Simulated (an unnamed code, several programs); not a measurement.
A 6-atom cell of CsLi2F3 (I4/mmm) from a materials database, relaxed with r2SCAN in the unnamed code (plane waves, PAW): space group I4/mmm (No. 139), tetragonal; a = 4.008 Å, c = 10.028 Å in the conventional setting, 13.42 Å³ an atom. Cs has 12 F at 2.83–3.21 Å; Li has 5 F at 1.92–2.09 Å; F has 4 Li at 2.09 Å and 4 Cs at 3.21 Å; F has 2 Li at 1.92 Å and 4 Cs at 2.83 Å. The cell was then scaled with its shape and fractional coordinates held, which makes it stiffer than a relaxed compression. The values are computed, spin-unpolarised, and not measurements.

| V (Å³/atom) | E (meV/atom) |
| --- | --- |
| 12.618 | 8.81 |
| 13.423 | 0.00 |
| 13.826 | 1.76 |
| 14.229 | 6.78 |

Q: Pass a cubic E = c₀ + c₁u + c₂u² + c₃u³, with u = V − 13.524 Å³, through these points.

A: c₀ = 0.10, c₁ = +2.168, c₂ = 11.520, c₃ = -1.6378 (meV and Å³).

Q: Where is the minimum, and what bulk modulus follows?

A: dE/du = 0 at u = -0.092, so V₀ = 13.43 Å³. B = V₀ d²E/dV² = 13.43 × (2c₂ + 6c₃u) = 13.43 × 23.947 = 322 meV/Å³, and 1 meV/Å³ is 0.16022 GPa: 52 GPa. A third-order Birch-Murnaghan fit to all five points gives 13.43 Å³ and 51 GPa.

Q: Predict the energy and the pressure at the withheld volume, 13.021 Å³.

A: With u = -0.503: E ≈ 2.13 meV and P = −dE/dV ≈ +1.71 GPa. The run gives 2.11 meV and, from its stress, +1.70 GPa.

Run times: 5 of the runs behind this (r2SCAN single point; inputs of 6 atoms) needed 8.3 to 9.2 s of wall time each (median 8.5 s), on 2 threads of Arm Neoverse V1. Launch command: `dft run input.yaml --threads 2 --pin off --max-ram 3686MiB --backend cpu --events-out ev --progress --plain --runs-dir out`. The hosts were shared, so the times are rough. The unnamed code was a development build.
